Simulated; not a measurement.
# GdNbO4 (C2/c): melt, quench and glass, part 4 of 4

Aim: pack the atoms of GdNbO4 (C2/c) at random at 1.22 times the crystal's volume, melt them at 3794 K, quench, and relax to a glass.

DFT PBE, scalar-relativistic, plane waves, PAW.

### Step 16. The glass on a finer mesh

The input, input.yaml:

```yaml
crystal:
  lattice:
    - [6.6835309435, 0.0, 0.0]
    - [0.0, 6.6835309435, 0.0]
    - [0.0, 0.0, 6.6835309435]
  atoms:
    - { symbol: Gd, position: [0.5527474612, 0.8279356063, 0.1508654614], spin: 7.42 }
    - { symbol: Gd, position: [0.6961535038, 0.9668686487, 0.6263698973], spin: 7.43 }
    - { symbol: Gd, position: [0.2611586194, 0.3632951869, 0.0226656013], spin: 7.45 }
    - { symbol: Nb, position: [0.6489672827, 0.3792867819, 0.3234509235] }
    - { symbol: Nb, position: [0.8234701186, 0.4825779821, 0.8506869293] }
    - { symbol: Nb, position: [0.2211477298, 0.8495444822, 0.7896882102] }
    - { symbol: O, position: [0.7034696842, 0.3203306613, 0.6512988649] }
    - { symbol: O, position: [0.2583986126, 0.7205121804, 0.0538996331] }
    - { symbol: O, position: [0.9245970416, 0.3518343812, 0.0824590441] }
    - { symbol: O, position: [0.7053962854, 0.0911581972, 0.3203962166] }
    - { symbol: O, position: [0.0880912802, 0.544503893, 0.7617654167] }
    - { symbol: O, position: [0.7237582348, 0.6425459857, 0.4108628281] }
    - { symbol: O, position: [0.3868185226, 0.8289691996, 0.571368626] }
    - { symbol: O, position: [0.5786611484, 0.4787408628, 0.0490975029] }
    - { symbol: O, position: [0.0182003182, 0.017981567, 0.7239819388] }
    - { symbol: O, position: [0.3791460531, 0.3494855744, 0.3427031753] }
    - { symbol: O, position: [0.7523577324, 0.7577937789, 0.8858224852] }
    - { symbol: O, position: [0.4046596902, 0.0548925023, 0.9113784173] }
basis:
  ecutwfc: 420
kpoints:
  mp_grid: { grid: [2, 2, 2] }
hamiltonian:
  xc: pbe
scf:
  occupations: { method: gaussian, width: 0.05 }
  lower_state_search: "off"
  n_extra_bands: 126
output:
  forces: true
  stress: true
  eigenvalues: true
  populations: true
  hubbard: { sites: [{ species: Gd, l: f }] }
  dos: { projected: true, de: 0.05 }
  bader: true
  write_density: true
  write_potential: true
  elf: true
  volumetric_format: npy
magnetization:
  spin_polarized: true
checkpoint:
  read: start.run
  write: ck
  compress: false
  write_wavefunctions: false
  write_every: 100000
```

It reads its starting density from start.run, saved by an earlier run on this cell.

Run with:

```console
dft run input.yaml --threads 8 --pin off --max-ram 14336MiB --backend cpu --events-out ev --progress --plain --runs-dir out
```

Log:

```text
[... 1 line left out ...]
Warning: RAYON_NUM_THREADS=8 ignored (pool sized by the plan → 8); use --threads N
Gd: projections on atomic orbitals take those of the free atom [Kr 4d10] 4f7 5s2 5p6 5d1 6s2, of charge +0.00 (hamiltonian.pseudopotentials.projection_atoms); the dataset's partial waves leave at most 2.5e-4 of an orbital's norm unspanned inside its sphere
scf.n_extra_bands = 126 over 83 filled bands (N_el = 165.0): the run solves 209 bands
Engine: dft, aarch64-unknown-linux-gnu
Pseudopotentials: kind: paw
Pseudopotential: Gd, paw, valence charge 18, recommended cutoff 420 eV (normal), Gd.paw
Pseudopotential: Nb, paw, valence charge 13, recommended cutoff 420 eV (normal), Nb.paw
Pseudopotential: O, paw, valence charge 6, recommended cutoff 420 eV (normal), O.paw
Functional definition: PBE
  parameter kappa = 0.804
  parameter beta = 0.06672455060314922
  exchange = pbe_x(kappa = kappa, mu = beta*pi^2/3)
  correlation = pbe_c(beta = beta)
Crystal: 18 atoms, lattice volume = 298.551 Å³
Basis set: ecut = 420 eV, 5743 PW (Γ), exchange–correlation on 90×90×90 points (8 copies of the dense FFT grid, shifted against one another)
Bands: 209, of which v1, the nominal top of the filled ones, is band 83 counted from 1 (82 counted from 0)
Symmetry: 1 space group operations
Space group: P1 (ITA 1), of the structure as read, at distance tolerance 6.7e-5 Å
Magnetic group: BNS 1.1 (UNI 1), of the structure as read, at distance tolerance 6.7e-5 Å
k-points: 8
Non-local potential: Gd, projectors of the file, l = 0: 3, l = 1: 2, l = 2: 2, l = 3: 3
Non-local potential: Nb, projectors of the file, l = 0: 3, l = 1: 2, l = 2: 2, l = 3: 1
Non-local potential: O, projectors of the file, l = 0: 2, l = 1: 2, l = 2: 1
PAW form: soft (Blöchl's): semilocal exchange-correlation on the pseudo side does not see the compensation charge
PAW one-centre angular grid: Gd, 590 points (default); XC on 64 Gauss nodes
PAW one-centre angular grid: Nb, 590 points (default); XC on 64 Gauss nodes
PAW one-centre angular grid: O, 110 points (default); XC on 64 Gauss nodes
Initial density: read from a saved state, or passed on in memory by an earlier SCF of this step, an earlier step, the calling program or the single point that the run made first
Stability of the state it starts from, as read at its close in the collinear treatment: not read negative (Ritz values of 1 − χ₀K, real part plus size of imaginary part, from 1.0 to 1.1, by its mixing steps under no symmetry); its run was given moments
Starting moments: Σ|m| = 22.3 μB on 3 of 18 sites; this step starts from the density that it was given
Initial wavefunctions: pseudopotential atomic-orbital guess
Functional: x = pbe(κ = 0.804, μ = 0.2195149727645171), c = pbe(β = 0.06672455060314922)
iter 1 solved again at ethr=1.51e-5 eV; its pass at ethr=3.10e-3 eV (dr2=2.49e-2 eV) is discarded
SCF iter   1: F=—  HF=-48485.629606 eV  |F-HF|=—  |Δ(HF+E_count)|=         —  Δρ=2.22e-3 (↑2.22e-3 ↓1.77e-3)  dr2=2.50e-2  dr2_m=4.78e-4  M=21.000 μB ∫|m|=21.025 μB  β_m=0.30  ethr=1.51e-5  ⟨swp⟩=8.4  Hψ=22751  notcnv=0  defer=2
preconditioner: auto → Resta (q_TF=auto, 2.472 Å⁻¹)  ε∞=2.3  [insulator: Δε(μ)=3.108 eV  Ē_g=22.055 eV  σ=0.050 eV  W_gap=1.00  n_scr=80 (ndim 8)  ℏωp=25.0 eV  f_vac=0.208  D(μ)=0.00/eV (n_scr^D=0)  ε∞_Penn≈2.3]
spin=Collinear: Resta preconditioning applied to the charge; magnetization (m = ρ↑ − ρ↓) channel mixes plain (no charge-response kernel on spin).
SCF iter   2: F=—  HF=-48485.625697 eV  |F-HF|=—  |Δ(HF+E_count)|=   3.91e-3  Δρ=1.43e-3 (↑1.43e-3 ↓1.14e-3)  dr2=7.08e-3  dr2_m=2.79e-4  M=21.000 μB ∫|m|=21.024 μB  β_m=0.43  ethr=1.51e-5  ⟨swp⟩=1.0  Hψ=3600  notcnv=0  defer=2
SCF iter   3: F=—  HF=-48485.624854 eV  |F-HF|=—  |Δ(HF+E_count)|=   8.44e-4  Δρ=6.63e-4 (↑6.63e-4 ↓4.86e-4)  dr2=1.99e-3  dr2_m=8.10e-5  M=21.000 μB ∫|m|=21.024 μB  β_m=0.48  ethr=4.29e-6  ⟨swp⟩=1.6  Hψ=3061  notcnv=0  defer=2
SCF iter   4: F=—  HF=-48485.624790 eV  |F-HF|=—  |Δ(HF+E_count)|=   6.37e-5  Δρ=1.22e-4 (↑1.22e-4 ↓1.19e-4)  dr2=1.24e-4  dr2_m=6.55e-6  M=21.000 μB ∫|m|=21.023 μB  β_m=0.53  ethr=1.20e-6  ⟨swp⟩=1.6  Hψ=2889  notcnv=0  defer=2
SCF iter   5: F=—  HF=-48485.624816 eV  |F-HF|=—  |Δ(HF+E_count)|=   2.59e-5  Δρ=7.18e-5 (↑6.52e-5 ↓7.18e-5)  dr2=4.51e-5  dr2_m=1.33e-6  M=21.000 μB ∫|m|=21.023 μB  β_m=0.55  ethr=7.52e-8  ⟨swp⟩=2.0  Hψ=3301  notcnv=0  defer=2
SCF iter   6: F=—  HF=-48485.624647 eV  |F-HF|=—  |Δ(HF+E_count)|=   1.69e-4  Δρ=2.58e-5 (↑2.58e-5 ↓2.57e-5)  dr2=5.90e-6  dr2_m=1.94e-7  M=21.000 μB ∫|m|=21.023 μB  β_m=0.57  ethr=2.73e-8  ⟨swp⟩=1.6  Hψ=2869  notcnv=0  defer=2
SCF iter   7: F=—  HF=-48485.624650 eV  |F-HF|=—  |Δ(HF+E_count)|=   2.73e-6  Δρ=1.04e-5 (↑8.80e-6 ↓1.04e-5)  dr2=9.95e-7  dr2_m=2.57e-8  M=21.000 μB ∫|m|=21.023 μB  β_m=0.60  ethr=3.58e-9  ⟨swp⟩=2.2  Hψ=3382  notcnv=0  defer=2
SCF iter   8: F=—  HF=-48485.624650 eV  |F-HF|=—  |Δ(HF+E_count)|=   4.46e-7  Δρ=6.30e-6 (↑6.30e-6 ↓5.42e-6)  dr2=4.05e-7  dr2_m=5.48e-9  M=21.000 μB ∫|m|=21.023 μB  β_m=0.56  ethr=6.03e-10  ⟨swp⟩=2.1  Hψ=3295  notcnv=0  defer=2
iter 9 met the thresholds in force, and the SCF goes on: an eigenvalue changes by 0.13 meV, over its tolerance of 0.06 meV (output.eigenvalues, Limitations)
SCF iter   9: F=-48485.624650 eV  HF=-48485.624650 eV  |F-HF|=2.11e-8  |Δ(HF+E_count)|=   6.84e-8  Δρ=1.62e-6 (↑1.62e-6 ↓1.56e-6)  dr2=2.51e-8  dr2_m=1.06e-9  M=21.000 μB ∫|m|=21.023 μB  β_m=0.61  ethr=6.06e-11  ⟨swp⟩=12.0  Hψ=20978  notcnv=0
iter 10 met the thresholds in force, and the SCF goes on: an eigenvalue changes by 0.09 meV, over its tolerance of 0.06 meV (output.eigenvalues, Limitations)
SCF iter  10: F=-48485.624650 eV  HF=-48485.624650 eV  |F-HF|=2.91e-10  |Δ(HF+E_count)|=   2.66e-8  Δρ=9.54e-7 (↑9.46e-7 ↓9.54e-7)  dr2=9.67e-9  dr2_m=1.89e-10  M=21.000 μB ∫|m|=21.023 μB  β_m=1.00  ethr=1.52e-11  ⟨swp⟩=5.6  Hψ=11836  notcnv=0
Mixer restart at iter 10: flushing history
SCF iter  11: F=-48485.624650 eV  HF=-48485.624650 eV  |F-HF|=7.90e-8  |Δ(HF+E_count)|=   2.31e-8  Δρ=2.53e-6 (↑2.47e-6 ↓2.53e-6)  dr2=8.21e-8  dr2_m=5.00e-11  M=21.000 μB ∫|m|=21.023 μB  ethr=5.86e-12  ⟨swp⟩=5.5  Hψ=11888  notcnv=0
SCF 1 converged in 11 iterations: F = -48485.624650 eV  dr2 = 8.21e-8
SCF converged after 11 iterations
an eigenvalue changed by more than its tolerance at an iteration that met the thresholds in force, so the SCF went on 2 times, its first undamped step at iteration 10: the last check found none over its tolerance
Magnetization: 21.0000 μB (93.0000 up, 72.0000 down)
Absolute magnetization: 21.0247 μB (∫|ρ↑−ρ↓|, with the PAW one-centre terms)
Spin contamination: 0.0210 ħ² per cell (⟨S²⟩ above its minimum at these occupations)
Per-site moments (μB) at R_I (Å): [(6.747531610163809, 0.9042792527105707), (6.754707313221404, 0.9108527634582729), (6.776615448637931, 0.9342552582234247), (0.001759066865264684, 0.7502886689711301), (0.0028246474481409085, 0.782120417650386), (0.0018363518262607852, 0.7493447238288427), (0.000971271350333083, 0.782120417650386), (0.010346402570666222, 0.8171232118948857), (0.004911079851730311, 0.7848317596976283), (0.0046525275403911, 0.8094925975794403), (0.0037735869757401833, 0.7883459810441106), (0.002681120872054773, 0.7920671097914141), (0.004696262138582554, 0.757704720190343), (0.011325010178858997, 0.8275640739470745), (0.003795105032520295, 0.7493447238288427), (0.005695537964821029, 0.7502886689711301), (0.0026926928494979776, 0.7896416957994089), (0.003950731684808406, 0.8300818151744247)]
Free energy (F): -48485.624650 eV
Harris-Foulkes:  -48485.624650 eV  (|F-HF|=7.90e-8)
Internal energy: -48485.624650 eV  (E = F + TS)
E sigma→0 (E₀):  -48485.624650 eV
Fermi energy:    7.837623 eV
--- Per-component energies (eV) ---
  E_band       = -997.573189
  E_kinetic    = 4492.314025
  E_local      = -17909.402246  (includes V_loc(G=0)·N_el)
  E_nonlocal   = 1789.097178
  E_hartree    = 7108.962288
  E_xc         = -2115.751214
  E_vxc        = -2531.394975  (∫ρ·V_xc dr)
  E_paw        = -30459.993233  (= ΣΔE_a)
  E_vpaw       = -1056.138720  (= ΣTr[D̂ρ^β])
  E_aug_tail   = 0.029276  (compensation charges beyond the density's cutoff)
  E_ewald      = -11390.880725
  E_smearing   = -0.000000  (= −TS)
  E_closure    = 0.000000  (closes the sum)
  Σ components = -48485.624650   (vs F -48485.624650, Δ=0.00e0)
--- Forces (eV/Å), atoms counted from 1 ---
  atom   1  Gd     0.05426383     0.16111506     0.40805666
  atom   2  Gd    -0.10652084     0.31415272     0.33138610
  atom   3  Gd    -0.20608917     0.20840438    -0.03140381
  atom   4  Nb     0.51550415    -0.20988696     0.48917283
  atom   5  Nb     0.09914177     0.14418420     0.13962253
  atom   6  Nb     0.11681244     0.08642852    -0.20678393
  atom   7  O     -0.06576359    -0.07425378     0.01479907
  atom   8  O     -0.00031995    -0.17698529    -0.03157831
  atom   9  O      0.12185065     0.06759508    -0.13301535
  atom  10  O     -0.09176649    -0.03351604    -0.35095857
  atom  11  O     -0.14382091     0.17167241    -0.11888719
  atom  12  O     -0.25194976     0.07457503    -0.45097486
  atom  13  O     -0.02963180    -0.16647379    -0.09712863
  atom  14  O     -0.11009721    -0.43278938    -0.01231665
  atom  15  O     -0.01853576     0.03041747     0.09976669
  atom  16  O      0.03236251     0.05522053     0.00651992
  atom  17  O      0.01431589    -0.11877521    -0.11596667
  atom  18  O      0.07038221    -0.10107215     0.05960622
  max |Σ_I F_I| component: 1.38e-4 eV/Å
--- Stress (GPa, compression-positive) ---
        2.920401      -0.716612       0.848823
       -0.716612      -1.057153      -2.946029
        0.848823      -2.946029      -0.758848
  P = ⅓ Tr σ = 0.3681 GPa (3.681 kbar)
--- Band table (eV; the first three rows and the last of 16) ---
[... 4 lines left out ...]
--- Löwdin populations: 18 sites ---
  site symbol       q [e]    m [muB]
     0     Gd     16.9236     6.9458
     1     Gd     16.9477     6.9375
     2     Gd     16.8675     6.9349
     3     Nb     11.4713     0.0050
     4     Nb     11.4569     0.0061
     5     Nb     11.4721     0.0041
     6      O      6.6244     0.0044
     7      O      6.6324     0.0238
     8      O      6.6080     0.0121
     9      O      6.6037     0.0171
    10      O      6.6160     0.0079
    11      O      6.6325     0.0088
    12      O      6.5691     0.0116
    13      O      6.6073     0.0211
    14      O      6.5625     0.0099
    15      O      6.5121     0.0121
    16      O      6.5797     0.0133
    17      O      6.6652     0.0131
  spilling = 0.003927 (of n_electrons = 165.000000)
--- Bader charges: 18 sites ---
  site symbol  charge [e]  shift [e]    m [muB]
     0     Gd      2.0938     0.0010     6.9439
     1     Gd      2.1315     0.0010     6.9362
     2     Gd      2.1348     0.0012     6.9372
     3     Nb      2.6461     0.0058     0.0044
     4     Nb      2.6589     0.0061     0.0056
     5     Nb      2.6171     0.0073     0.0042
     6      O     -1.2054     0.0014     0.0061
     7      O     -1.2278     0.0004     0.0220
     8      O     -1.1681     0.0014     0.0122
     9      O     -1.2314     0.0004     0.0190
    10      O     -1.1807     0.0011     0.0087
    11      O     -1.1985     0.0012     0.0119
    12      O     -1.1337     0.0028     0.0127
    13      O     -1.2520     0.0002     0.0198
    14      O     -1.1299     0.0031     0.0108
    15      O     -1.0564     0.0032     0.0128
    16      O     -1.2158     0.0009     0.0154
    17      O     -1.2826     0.0001     0.0170
  estimated error of the sums over rays = 6.0e-4 e
--- Occupation matrices: 3 shells (Löwdin-built; ε = 2.00e-2, provisional) ---
  Gd0 f_4F: site group C1 (1)
  Gd0 f_4F up     Tr n = 6.9939  λ = 0.998 0.998 0.999 0.999 0.999 1.000 1.000  [7× z3 0.14 A(1.00)]
  Gd0 f_4F dn     Tr n = 0.1390  λ = 0.008 0.012 0.013 0.017 0.019 0.025 0.044  [7× z3 0.14 A(1.00)]
  Gd1 f_4F: site group C1 (1)
  Gd1 f_4F up     Tr n = 6.9932  λ = 0.998 0.998 0.999 0.999 0.999 1.000 1.000  [7× z3 0.14 A(1.00)]
  Gd1 f_4F dn     Tr n = 0.1377  λ = 0.006 0.011 0.012 0.016 0.017 0.032 0.045  [7× z3 0.14 A(1.00)]
  Gd2 f_4F: site group C1 (1)
  Gd2 f_4F up     Tr n = 6.9947  λ = 0.999 0.999 0.999 0.999 0.999 1.000 1.000  [7× z3 0.14 A(1.00)]
  Gd2 f_4F dn     Tr n = 0.1407  λ = 0.004 0.009 0.013 0.017 0.020 0.031 0.048  [7× z3 0.14 A(1.00)]
  Tr n, λ and their labels are of the run-group-symmetrised matrices; stabiliser: 1 of 2 elements of G0×{1,Θ} (closed), max defect 8.3e-16 at τ = 4.2e-3
```

Run time: 34 s. Hardware: 8 threads of Arm Neoverse V2, shared host; peak memory 2.3 GiB.

This gives: volume 16.586 Å³/atom, pressure 0.37 GPa, gap on the mesh 3.10 eV, spin moments in the atoms' spheres Gd 6.75, 6.78 μB.

States per cell in windows of 1 eV (zero at the valence-band top), total and by projection:

| from | to | up | down | O 2p | Gd 4f | Nb 4d | Gd 5d |
| --- | --- | --- | --- | --- | --- | --- | --- |
| -7 | -6 | 0.00 | 0.00 | 0.00 | 0.00 | 0.00 | 0.00 |
| -6 | -5 | 0.00 | 0.00 | 0.00 | 0.00 | 0.00 | 0.00 |
| -5 | -4 | 3.00 | 2.18 | 3.34 | 0.05 | 1.28 | 0.26 |
| -4 | -3 | 8.10 | 7.62 | 10.27 | 0.42 | 3.35 | 0.96 |
| -3 | -2 | 15.69 | 8.24 | 12.45 | 7.58 | 2.20 | 0.90 |
| -2 | -1 | 19.21 | 8.69 | 13.59 | 12.00 | 0.76 | 0.85 |
| -1 | 0 | 10.97 | 9.27 | 17.54 | 1.31 | 0.36 | 0.47 |
| 0 | 1 | 0.03 | 0.00 | 0.02 | 0.00 | 0.00 | 0.00 |
| 1 | 2 | 0.00 | 0.00 | 0.00 | 0.00 | 0.00 | 0.00 |
| 2 | 3 | 0.00 | 0.00 | 0.00 | 0.00 | 0.00 | 0.00 |
| 3 | 4 | 2.77 | 22.53 | 1.16 | 19.90 | 3.43 | 0.45 |
| 4 | 5 | 4.44 | 5.26 | 2.13 | 0.47 | 5.44 | 0.93 |
| 5 | 6 | 5.19 | 3.99 | 1.71 | 0.08 | 3.51 | 2.54 |
| 6 | 7 | 7.04 | 5.23 | 1.88 | 0.04 | 2.79 | 5.31 |

Density in a lattice plane of the grid's cell (edges 6.68 and 6.68 Å, at 0.363 of the third edge), which holds Gd and Nb and O.

Values in e/Å³, 12 rows by 12 columns:
```
 0.21  0.16  0.99  2.99  1.54  0.20  0.11  0.16  0.16  0.44  0.94  0.52
 0.13  0.13  0.15  0.20  0.11  0.03  0.03  0.08  0.21  0.79  1.50  0.48
 0.11  0.13  0.08  0.03  0.01  0.01  0.03  0.22  1.05  1.22  0.62  0.19
 0.05  0.06  0.04  0.01  0.01  0.01  0.05  0.53  4.31  3.84  0.54  0.09
 0.02  0.01  0.01  0.01  0.02  0.02  0.05  0.36  2.06  1.77  0.29  0.04
 0.01  0.00  0.01  0.05  0.15  0.18  0.12  0.20  0.41  0.29  0.09  0.02
 0.00  0.00  0.03  0.26  1.91  2.30  0.62  1.70  2.93  0.80  0.08  0.01
 0.01  0.01  0.05  0.53  5.07  5.73  1.32  4.44  4.91  2.57  0.15  0.03
 0.10  0.04  0.05  0.29  1.33  1.49  0.61  2.59  3.99  1.28  0.20  0.18
 0.88  0.17  0.33  0.91  0.63  0.26  0.25  0.49  0.48  0.25  0.72  2.20
 2.83  0.45  2.54  8.27  4.20  0.45  0.43  0.82  0.37  0.23  1.87  7.08
 0.98  0.40  4.01 12.33  6.68  0.62  0.37  0.64  0.32  0.22  0.89  2.39
```
Columns run along the first of these edges and rows up along the second, over one cell in 12 and 12 even steps from the bottom left corner. Atoms in the plane (fractional): Gd at (0.26, 0.02), Nb at (0.65, 0.32), O at (0.92, 0.08), O at (0.38, 0.34).

ELF in the same plane.

Values, 12 rows by 12 columns:
```
0.22 0.06 0.59 0.83 0.75 0.15 0.17 0.32 0.10 0.20 0.36 0.22
0.09 0.19 0.09 0.19 0.14 0.02 0.02 0.07 0.14 0.30 0.62 0.28
0.16 0.41 0.25 0.05 0.01 0.01 0.09 0.56 0.74 0.54 0.24 0.09
0.11 0.27 0.20 0.04 0.00 0.01 0.22 0.75 0.72 0.74 0.63 0.10
0.02 0.05 0.02 0.01 0.04 0.04 0.06 0.63 0.82 0.81 0.62 0.11
0.00 0.00 0.01 0.25 0.58 0.57 0.13 0.08 0.18 0.26 0.17 0.03
0.00 0.00 0.19 0.69 0.84 0.82 0.38 0.62 0.79 0.43 0.04 0.01
0.04 0.01 0.21 0.78 0.71 0.56 0.42 0.69 0.34 0.80 0.11 0.03
0.44 0.06 0.04 0.35 0.75 0.75 0.27 0.68 0.76 0.56 0.13 0.47
0.81 0.19 0.26 0.48 0.26 0.13 0.16 0.22 0.19 0.10 0.72 0.83
0.82 0.20 0.77 0.77 0.82 0.22 0.52 0.76 0.46 0.17 0.79 0.36
0.76 0.15 0.82 0.38 0.82 0.37 0.47 0.74 0.45 0.11 0.61 0.79
```
Columns run along the first of these edges and rows up along the second, over one cell in 12 and 12 even steps from the bottom left corner. Atoms in the plane (fractional): Gd at (0.26, 0.02), Nb at (0.65, 0.32), O at (0.92, 0.08), O at (0.38, 0.34).

Both are smooth fields of the valence electrons: close to the nuclei they are not physical.

Spin density (up less down) in a lattice plane of the grid's cell (edges 6.68 and 6.68 Å, at 0.363 of the third edge), which holds Gd and Nb and O.

Ten even steps from ' ' (-0.01 e/Å³) to '@' (12.29 e/Å³):
```
          ..--::..                              
                                                
                                                
                                                
                                                
                                                
                                                
                                                
                                                
                                                
                                                
                                                
                                                
                                                
                                                
                                                
                                                
          ..::::                                
        ..++@@##--                              
        ..++@@%%--                              
```
Columns run along the first of these edges and rows up along the second, over one cell in 24 and 20 even steps from the bottom left corner. Atoms in the plane (fractional): Gd at (0.26, 0.02), Nb at (0.65, 0.32), O at (0.92, 0.08), O at (0.38, 0.34).

The highest ELF values outside the cores: 0.86 beside O, off the lines to its neighbours, 0.6 Å from O; 0.85 in the shell around O, 0.6 Å from O.

### Step 17. Results

The summary covers parts 1 to 4.

| quantity | value |
| --- | --- |
| liquid: length | 240 steps of 2 fs |
| liquid: temperature, first and last step | 3583 and 3822 K |
| liquid: temperature, second half | mean 3699 K, from 1534 to 5597 K |
| liquid: potential energy, second half | +308 meV/atom from this run's first step |
| quench: length | 240 steps of 2 fs |
| quench: temperature, first and last step | 3583 and 406 K |
| quench: temperature, second half | mean 1281 K, from 335 to 2648 K |
| quench: potential energy, second half | -522 meV/atom from this run's first step |
| glass over crystal | +218 meV/atom |
| volume of glass over crystal | 1.274 |
| gap on the mesh, glass and crystal | 3.10 eV, 3.23 eV |

Liquid: Against a set 3794 K the second half averages 3699 K with a spread of 676 K (in equilibrium 18 atoms would scatter by about 730 K, over a far longer run). Over the second half O atoms stand 1.6 Å (root mean square) from where they began, and the farthest move is 2.9 Å. Quench: Under a schedule from 3794 to 300 K over 480 fs, the atoms average 516 K over the last tenth of the run. Such a rate, of order 10^16 K/s, is far beyond any furnace or quench, and the atoms lag the set-point. Over the second half O atoms stand 1.1 Å (root mean square) from where they began, and the farthest move is 2.0 Å. The glass lies 218 meV/atom above the crystal at +27.4 % in volume. It was relaxed at the zone centre and read on a 2×2×2 mesh, where it is no exact minimum (largest force component 0.52 eV/Å), and it is one small sample. The runs last under a picosecond at the zone centre alone, so the structures keep a memory of the random packing. No Hubbard term acts on the 4f shell of Gd, so its valence, moment and levels hold for this functional alone. The electronic state reached may lie above the lowest one, which would shift these energies. Spin–orbit coupling is left out.
